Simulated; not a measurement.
# C2H5FIn radical: single points with varied inputs, part 2 of 2

Gaussian basis; the settings change from run to run.

### Step 7. r2SCAN0/def2-mTZVPP

Options: restricted open-shell orbitals, the search for lower states set to full.

Contents of in.yaml:

```yaml
crystal:
  periodic: [false, false, false]
  atoms:
    - {symbol: C, position_ang: [0.296486, 0.904722, 0.100284]}
    - {symbol: C, position_ang: [-0.768284, -0.058398, -0.361473]}
    - {symbol: In, position_ang: [-0.311863, -2.120185, 0.521966]}
    - {symbol: F, position_ang: [1.678355, -2.195366, 0.554532]}
    - {symbol: H, position_ang: [0.179946, 1.871106, -0.406447]}
    - {symbol: H, position_ang: [1.301368, 0.537063, -0.115106]}
    - {symbol: H, position_ang: [0.237997, 1.098145, 1.173761]}
    - {symbol: H, position_ang: [-1.782523, 0.189760, -0.052986]}
    - {symbol: H, position_ang: [-0.742981, -0.273146, -1.431631]}
basis:
  gaussian: {orbitals: def2-mTZVPP}
magnetization: {spin_polarized: false, initial_magnetization: 1}
hamiltonian: {xc: {name: r2SCAN0}}
scf: {lower_state_search: full}
output: {forces: true}
```

On the command line:

```
dft run in.yaml --threads 4 --pin off --events-out ev --progress --plain --max-ram 10444MiB
```

Standard output, cut to the lines that bear on the results:

```text
Functional definition: r2SCAN0
  name "r2SCAN0"
  cite "Bursch, Neugebauer, Ehlert & Grimme, J. Chem. Phys. 156, 134105 (2022) doi:10.1063/5.0086040"
  cite "Furness, Kaplan, Ning, Perdew & Sun, J. Phys. Chem. Lett. 11, 8208 (2020) doi:10.1021/acs.jpclett.0c02405"
  cite "Furness, Kaplan, Ning, Perdew & Sun, J. Phys. Chem. Lett. 11, 9248 (2020) doi:10.1021/acs.jpclett.0c03077"
  parent r2scan
[...]
1239 factors; integrals over basis functions are off by at most 1.2e-3 eV
[...]
mean field -10046.36386676 eV, -369.1970624334 hartree, gradient 7.3e-5 eV, S^2 0.750000; 7 other end points of the search recorded, 0 dependent functions left out
[...]
reference -10046.36388106 eV, -369.1970629590 hartree; 24, 23 occupied and 99, 100 virtual orbitals, 1239 factors
Total energy: -10046.36388106 eV, -369.1970629590 hartree
Atom 0 at     0.296486     0.904722     0.100284 Å, force     0.082056     0.085244     0.031207 eV/Å
Atom 1 at    -0.768284    -0.058398    -0.361473 Å, force    -0.089576    -0.177724    -0.006584 eV/Å
Atom 2 at    -0.311863    -2.120185     0.521966 Å, force    -0.038044     0.114417    -0.037400 eV/Å
Atom 3 at     1.678355    -2.195366     0.554532 Å, force     0.029085     0.005975     0.000917 eV/Å
Atom 4 at     0.179946     1.871106    -0.406447 Å, force     0.009479    -0.119912     0.060208 eV/Å
Atom 5 at     1.301368     0.537063    -0.115106 Å, force    -0.116344     0.037340     0.021275 eV/Å
Atom 6 at     0.237997     1.098145     1.173761 Å, force     0.002650    -0.028406    -0.127867 eV/Å
Atom 7 at    -1.782523     0.189760    -0.052986 Å, force     0.124741     0.014898    -0.054244 eV/Å
Atom 8 at    -0.742981    -0.273146    -1.431631 Å, force    -0.004049     0.068167     0.112490 eV/Å
Dipole moment:    -0.674584     0.248408    -0.088931 e Å
```

Wall time 18 s (4 threads of Intel Xeon at 2.80GHz, shared host); peak memory 0.5 GiB.

Largest force 0.199 eV/Å, dipole 3.48 D.

### Step 8. RPBE/STO-3G

in.yaml, as its differences from that of step 7:

```diff
@@ -13,6 +13,5 @@
 basis:
-  gaussian: {orbitals: def2-mTZVPP}
-magnetization: {spin_polarized: false, initial_magnetization: 1}
-hamiltonian: {xc: {name: r2SCAN0}}
-scf: {lower_state_search: full}
+  gaussian: {orbitals: STO-3G}
+magnetization: {spin_polarized: true, initial_magnetization: 1}
+hamiltonian: {xc: {name: RPBE}}
 output: {forces: true}
```

Launched as before.

Standard output, cut to the lines that bear on the results:

```text
Functional definition: RPBE
  name "RPBE"
  cite "Hammer, Hansen & Nørskov, Phys. Rev. B 59, 7413 (1999) doi:10.1103/PhysRevB.59.7413"
  cite "Perdew, Burke & Ernzerhof, Phys. Rev. Lett. 77, 3865 (1996) doi:10.1103/PhysRevLett.77.3865"
[...]
646 factors; integrals over basis functions are off by at most 1.1e-4 eV
[...]
mean field -159493.01075599 eV, -5861.2600370372 hartree, gradient 8.4e-5 eV, S^2 0.752556; 0 other end points of the search recorded, 0 dependent functions left out
[...]
reference -159493.01078054 eV, -5861.2600379391 hartree; 38, 37 occupied and 9, 10 virtual orbitals, 646 factors
Total energy: -159493.01078054 eV, -5861.2600379391 hartree
Atom 0 at     0.296486     0.904722     0.100284 Å, force     0.131000     0.867987    -0.116997 eV/Å
Atom 1 at    -0.768284    -0.058398    -0.361473 Å, force    -0.037019    -3.735954     1.096196 eV/Å
Atom 2 at    -0.311863    -2.120185     0.521966 Å, force     1.757492     1.306264    -0.546503 eV/Å
Atom 3 at     1.678355    -2.195366     0.554532 Å, force    -2.038304     0.000666    -0.002554 eV/Å
Atom 4 at     0.179946     1.871106    -0.406447 Å, force     0.131724     0.691981    -0.210742 eV/Å
Atom 5 at     1.301368     0.537063    -0.115106 Å, force     0.679451    -0.183241    -0.170009 eV/Å
Atom 6 at     0.237997     1.098145     1.173761 Å, force    -0.041640     0.113666     0.666596 eV/Å
Atom 7 at    -1.782523     0.189760    -0.052986 Å, force    -0.541432     0.571023     0.000012 eV/Å
Atom 8 at    -0.742981    -0.273146    -1.431631 Å, force    -0.041271     0.367608    -0.715999 eV/Å
Dipole moment:    -0.070202    -0.130923     0.043519 e Å
```

Wall time 1.1 s (4 threads of Intel Xeon at 2.80GHz, shared host).

Largest force 3.894 eV/Å, dipole 0.74 D, ⟨S²⟩ 0.753.

### Step 9. LC-wPBE/ANO-RCC-VTZP

Options: restricted open-shell orbitals, the search for lower states set to light.

in.yaml, as its differences from that of step 8:

```diff
@@ -13,5 +13,6 @@
 basis:
-  gaussian: {orbitals: STO-3G}
-magnetization: {spin_polarized: true, initial_magnetization: 1}
-hamiltonian: {xc: {name: RPBE}}
+  gaussian: {orbitals: ANO-RCC-VTZP}
+magnetization: {spin_polarized: false, initial_magnetization: 1}
+hamiltonian: {xc: {name: LC-wPBE}}
+scf: {lower_state_search: light}
 output: {forces: true}
```

The command is unchanged.

Standard output, cut to the lines that bear on the results:

```text
Functional definition: LC-wPBE
  name "LC-wPBE"
  cite "Vydrov & Scuseria, J. Chem. Phys. 125, 234109 (2006) doi:10.1063/1.2409292"
  cite "Heyd & Scuseria, J. Chem. Phys. 120, 7274 (2004) doi:10.1063/1.1668634"
  cite "Ernzerhof & Perdew, J. Chem. Phys. 109, 3313 (1998) doi:10.1063/1.476928"
  cite "Perdew, Burke & Ernzerhof, Phys. Rev. Lett. 77, 3865 (1996) doi:10.1103/PhysRevLett.77.3865"
  parent pbe
[...]
1548 factors; their error is unknown
481 factors; integrals over basis functions are off by at most 3.2e-5 eV
[...]
mean field -164891.32879912 eV, -6059.6445660109 hartree, gradient 2.9e-5 eV, S^2 0.750000; 0 other end points of the search recorded, 0 dependent functions left out
[...]
reference -164891.32879914 eV, -6059.6445660114 hartree; 38, 37 occupied and 190, 191 virtual orbitals, 1548 factors
Total energy: -164891.32879914 eV, -6059.6445660114 hartree
Relativity: scalar
Atom 0 at     0.296486     0.904722     0.100284 Å, force     0.065776     0.257760    -0.046011 eV/Å
Atom 1 at    -0.768284    -0.058398    -0.361473 Å, force     0.000576    -1.015646     0.324219 eV/Å
Atom 2 at    -0.311863    -2.120185     0.521966 Å, force     0.132361     0.700638    -0.287794 eV/Å
Atom 3 at     1.678355    -2.195366     0.554532 Å, force    -0.208537    -0.057752     0.024734 eV/Å
Atom 4 at     0.179946     1.871106    -0.406447 Å, force     0.036114    -0.104709     0.073671 eV/Å
Atom 5 at     1.301368     0.537063    -0.115106 Å, force    -0.083310     0.021586     0.019603 eV/Å
Atom 6 at     0.237997     1.098145     1.173761 Å, force     0.004197    -0.029814    -0.082459 eV/Å
Atom 7 at    -1.782523     0.189760    -0.052986 Å, force     0.079311     0.084375    -0.083143 eV/Å
Atom 8 at    -0.742981    -0.273146    -1.431631 Å, force    -0.026489     0.143563     0.057180 eV/Å
Dipole moment:    -0.708435     0.181732    -0.065655 e Å
```

Wall time 17 s (4 threads of Intel Xeon at 2.80GHz, shared host); peak memory 0.88 GiB.

Largest force 1.066 eV/Å, dipole 3.53 D.

### Step 10. PBE/ANO-RCC-VTZP

This run has atoms shaken by 0.08 Å.

Contents of in.yaml:

```yaml
crystal:
  periodic: [false, false, false]
  atoms:
    - {symbol: C, position_ang: [0.274755, 0.916027, 0.221436]}
    - {symbol: C, position_ang: [-0.798070, 0.010109, -0.330178]}
    - {symbol: In, position_ang: [-0.351244, -2.250036, 0.584952]}
    - {symbol: F, position_ang: [1.742123, -2.176556, 0.599170]}
    - {symbol: H, position_ang: [0.206355, 1.698577, -0.405876]}
    - {symbol: H, position_ang: [1.282288, 0.518741, -0.023267]}
    - {symbol: H, position_ang: [0.236732, 1.026849, 1.259817]}
    - {symbol: H, position_ang: [-1.793111, 0.255680, 0.053839]}
    - {symbol: H, position_ang: [-0.650721, -0.252319, -1.597535]}
basis:
  gaussian: {orbitals: ANO-RCC-VTZP}
magnetization: {spin_polarized: true, initial_magnetization: 1}
hamiltonian: {xc: {name: PBE}}
```

The command is unchanged.

Standard output:

```text
Functional definition: PBE
  name "PBE"
  cite "Perdew, Burke & Ernzerhof, Phys. Rev. Lett. 77, 3865 (1996) doi:10.1103/PhysRevLett.77.3865"
  parent pbe
  parameter kappa = 0.804
  parameter beta = 0.06672455060314922
  exchange = pbe_x(kappa = kappa, mu = beta*pi^2/3)
  correlation = pbe_c(beta = beta)
1548 factors; their error is unknown
mean field evaluation 1: about -164868.2780 eV, gradient 6.5e1 eV
mean field evaluation 2: about -164681.5708 eV, gradient 1.8e2 eV
mean field evaluation 4: about -164879.9570 eV, gradient 4.6e1 eV
mean field evaluation 8: about -164888.7567 eV, gradient 4.8e-1 eV
mean field evaluation 16: about -164888.7228 eV, gradient 1.1e-3 eV
mean field -164888.72283057 eV, -6059.5487984328 hartree, gradient 3.6e-5 eV, S^2 0.756180; 0 other end points of the search recorded, 0 dependent functions left out
reference -164888.72292226 eV, -6059.5488018024 hartree; 38, 37 occupied and 190, 191 virtual orbitals, 1548 factors
Total energy: -164888.72292226 eV, -6059.5488018024 hartree
Relativity: scalar
```

Run time: 7.5 s. Hardware: 4 threads of Intel Xeon at 2.80GHz, shared host; peak memory 0.5 GiB.

⟨S²⟩ 0.756.

### Step 11. The runs in one table

| level | charge | multiplicity | geometry | functions | energy (eV) | time |
| --- | --- | --- | --- | --- | --- | --- |
| PBE/x2c-TZVPPall | 0 | 2 | relaxed | 223 | -164893.000 | 3 s |
| wB97X-V/ANO-RCC-VTZP | 0 | 2 | shaken | 228 | -164894.930 | 23 s |
| CAM-B3LYP/def2-TZVPP | 0 | 2 | relaxed | 213 | -10046.409 | 7.5 s |
| PBE-QIDH/STO-3G | 0 | 2 | relaxed | 47 | -159474.239 | 3.2 s |
| LC-wPBE/def2-TZVP | -1 | 1 | relaxed | 173 | -10047.957 | 3 s |
| r2SCAN0/def2-mTZVPP | 0 | 2 | relaxed | 123 | -10046.364 | 18 s |
| RPBE/STO-3G | 0 | 2 | relaxed | 47 | -159493.011 | 1.1 s |
| LC-wPBE/ANO-RCC-VTZP | 0 | 2 | relaxed | 228 | -164891.329 | 17 s |
| PBE/ANO-RCC-VTZP | 0 | 2 | shaken | 228 | -164888.723 | 7.5 s |

### Step 12. Results

The summary covers parts 1 to 2.

```
                                         quantity                       value
                                             runs                           9
                                         quickest          RPBE/STO-3G, 1.1 s
                                          slowest  wB97X-V/ANO-RCC-VTZP, 23 s
spread of total energies, same state and geometry                 154846.6 eV
                  dipole, same state and geometry              0.74 to 3.57 D
```

What this shows: Run time spans a factor of 20, from RPBE/STO-3G to wB97X-V/ANO-RCC-VTZP. The jobs differ in tasks and options as well as level. The totals spread over 154847 eV; they can't be compared across methods or bases. Some of these runs are scalar-relativistic and others not, which shifts the totals of all-electron atoms past neon by several eV an atom and more; core potentials, where a basis has them, take the core out of the total altogether. At the PBE0-D4/def2-TZVP geometry and in the same state, the sound runs without point charges leave forces up to 3.95 eV/Å (PBE-QIDH/STO-3G), against 11.2 eV/Å where the atoms were moved. At that geometry and state the dipole changes by 380 % between the lowest and highest value.
